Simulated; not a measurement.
# YClF2: reading failed and doubtful runs

3 inputs were typed for YClF2. Each is run as it stands; the log then has to tell whether the result can be used.

The runs use an electronic-structure code, Gaussian basis; the settings change from run to run.

## 1. The molecule

An earlier PBE0-D4 in a triple-zeta def2 set relaxation fixed the geometry. Y takes a core potential in def2 sets; no spin-orbit term is included.

SMILES `[F][Y]([F])[Cl]`, 4 atoms, charge 0, spin multiplicity 1.

Atoms are counted from 1 here; the program's logs count them from 0.

Bond lengths: F1–Y2 1.982 Å, Y2–F3 1.982 Å, Y2–Cl4 2.466 Å. Angles: F1–Y2–F3 117.5°, F1–Y2–Cl4 121.2°, F3–Y2–Cl4 121.2°.

## 2. Attempt 1

The input, in.yaml:

```yaml
crystal:
  periodic: [false, false, false]
  atoms:
    - {symbol: F, position_ang: [-2.899737, -1.926785, 2.801895]}
    - {symbol: Y, position_ang: [0.089300, -0.176407, 0.153275]}
    - {symbol: F, position_ang: [4.263851, -1.221500, 0.856306]}
    - {symbol: Cl, position_ang: [-1.331314, 3.192251, -3.856133]}
basis:
  gaussian: {orbitals: x2c-TZVPPall}
total_charge: -1
magnetization: {spin_polarized: true, initial_magnetization: 1}
hamiltonian: {xc: {name: B97M-V}}
```

Command:

```sh
$ dft run in.yaml --threads 4 --pin off --events-out ev --progress --plain --max-ram 10444MiB
```

The program printed:

```text
Functional definition: B97M-V
  name "B97M-V"
  cite "Mardirossian & Head-Gordon, J. Chem. Phys. 142, 074111 (2015) doi:10.1063/1.4907719"
  cite "Becke, J. Chem. Phys. 107, 8554 (1997) doi:10.1063/1.475007"
  cite "Vydrov & Van Voorhis, J. Chem. Phys. 133, 244103 (2010) doi:10.1063/1.3521275"
  # Of w^i u^j: cxij and so on, Table III.
  parameter cx00 = 1.000
  parameter cx01 = 1.308
  parameter cx02 = 1.901
  parameter cx10 = 0.416
  parameter cx11 = 3.070
  parameter css00 = 1.000
  parameter css02 = -1.855
  parameter css10 = -5.668
  parameter css32 = -20.497
  parameter css42 = -20.364
  parameter cos00 = 1.000
  parameter cos01 = 1.573
  parameter cos03 = -6.298
  parameter cos10 = 2.535
  parameter cos32 = -6.427
  parameter b = 6.0
  parameter c = 0.01
  gx(w, u) = cx00 + cx01*u + cx02*u^2 + (cx10 + cx11*u)*w
  gss(w, u) = css00 + css02*u^2 + css10*w + (css32*w^3 + css42*w^4)*u^2
  gos(w, u) = cos00 + cos01*u + cos03*u^3 + cos10*w + cos32*w^3*u^2
  exchange = spin_sum(e_x_unif_s*gx(b97_w, b97_u_x))
  correlation = spin_sum(e_c_pw_mod_same_spin*gss(b97_w, b97_u_same))
      + integral(e_c_pw_mod_opposite_spin*gos(b97_w_opposite, b97_u_opposite)) + vv10(b, c)
1119 factors; their error is unknown
mean field evaluation 1: about -110078.9816 eV, gradient 2.3e1 eV
mean field evaluation 2: about -108786.1130 eV, gradient 3.1e2 eV
mean field evaluation 4: about -109111.2852 eV, gradient 3.2e2 eV
mean field evaluation 8: about -110084.8273 eV, gradient 1.1e1 eV
mean field evaluation 16: about -110086.1432 eV, gradient 2.8e-3 eV
mean field evaluation 32: about -110075.1923 eV, gradient 3.6e1 eV
mean field evaluation 64: about -110085.6198 eV, gradient 5.5e0 eV
Error: SIGTERM received: run cancelled behind 94 evaluations of the mean field
```

Wall time 91 s (4 threads of Arm Neoverse V1, shared host).

**Diagnosis.** Time ran out. The geometry is stretched to more than twice its size. The shortest distance is 4.36 Å (Y2–F3), against 1.98 Å in the relaxed molecule. It also asks for charge -1 and multiplicity 2, another species or state than the molecule above. Fix: use the relaxed coordinates, and set charge and spin to those of the species named.

## 3. Attempt 2

The input, in.yaml:

```yaml
crystal:
  periodic: [false, false, false]
  atoms:
    - {symbol: F, position_ang: [-1.318062, -0.875811, 1.273588]}
    - {symbol: Y, position_ang: [0.040591, -0.080185, 0.069670]}
    - {symbol: F, position_ang: [1.938114, -0.555227, 0.389230]}
    - {symbol: Cl, position_ang: [-0.605143, 1.451023, -1.752788]}
basis:
  gaussian: {orbitals: ANO-RCC-VTZP}
magnetization: {spin_polarized: true, initial_magnetization: 1}
hamiltonian: {xc: {name: revPBE0}, dispersion: d3bjatm}
scf: {lower_state_search: full}
```

Same command.

The program printed:

```text
Error: a molecule whose nuclei and cores have a total charge of 74 cannot have a net charge of 0 together with 1 unpaired electrons
```

Run time: 0.05 s. Hardware: 4 threads of Arm Neoverse V1, shared host.

What is wrong: Refused before any calculation. The number of unpaired electrons doesn't fit the electron count. Fix: make charge and initial_magnetization agree: an even electron count takes an even number of unpaired electrons.

## 4. Attempt 3

The input, in.yaml:

```yaml
crystal:
  periodic: [false, false, false]
  atoms:
    - {symbol: F, position_ang: [-1.318062, -0.875811, 1.273588]}
    - {symbol: Y, position_ang: [0.040591, -0.080185, 0.069670]}
    - {symbol: F, position_ang: [1.938114, -0.555227, 0.389230]}
    - {symbol: Cl, position_ang: [-0.605143, 1.451023, -1.752788]}
basis:
  gaussian: {orbitals: x2c-TZVPPall}
magnetization: {spin_polarized: true, initial_magnetization: 0}
hamiltonian: {xc: {name: PBE0}, dispersion: d4}
accuracy: high
```

Launched as before.

The program printed:

```text
Functional definition: PBE0
  name "PBE0"
  cite "Adamo & Barone, J. Chem. Phys. 110, 6158 (1999) doi:10.1063/1.478522"
  cite "Perdew, Burke & Ernzerhof, Phys. Rev. Lett. 77, 3865 (1996) doi:10.1103/PhysRevLett.77.3865"
  parent pbe
  parameter a = 0.25
  parameter kappa = 0.804
  parameter beta = 0.06672455060314922
  exchange = (1 - a)*pbe_x(kappa = kappa, mu = beta*pi^2/3) + a*exact_x
  correlation = pbe_c(beta = beta)
2744 factors; integrals over basis functions are off by at most 5.7e-9 eV
mean field evaluation 1: about -110098.2532 eV, gradient 4.4e1 eV
mean field evaluation 2: about -110072.8168 eV, gradient 1.0e2 eV
mean field evaluation 4: about -110104.1339 eV, gradient 2.6e0 eV
mean field evaluation 8: about -110104.2142 eV, gradient 2.2e-1 eV
mean field evaluation 16: about -110104.2143 eV, gradient 8.8e-5 eV
mean field -110104.21433421 eV, -4046.2552454654 hartree, gradient 3.6e-8 eV, S^2 0.000000; 0 other end points of the search recorded, 0 dependent functions left out
reference -110104.21433855 eV, -4046.2552456249 hartree; 37, 37 occupied and 146, 146 virtual orbitals, 2744 factors
Total energy: -110104.28330697 eV, -4046.2577801676 hartree
Relativity: scalar
```

It took 13 s on 4 threads of Arm Neoverse V1, shared host; peak memory 1.2 GiB.

The program accepted this input and the run converged.

## 5. How the tries ended

```
attempt                 level      ended                                                            cause    time
      1   B97M-V/x2c-TZVPPall    timeout            the geometry is stretched to more than twice its size    91 s
      2  revPBE0/ANO-RCC-VTZP    refused  the number of unpaired electrons doesn't fit the electron count  0.05 s
      3     PBE0/x2c-TZVPPall  converged                                                                     13 s
```

**Reading.** 1 timeout, 1 refused, 1 converged. A refusal costs next to no computing time.
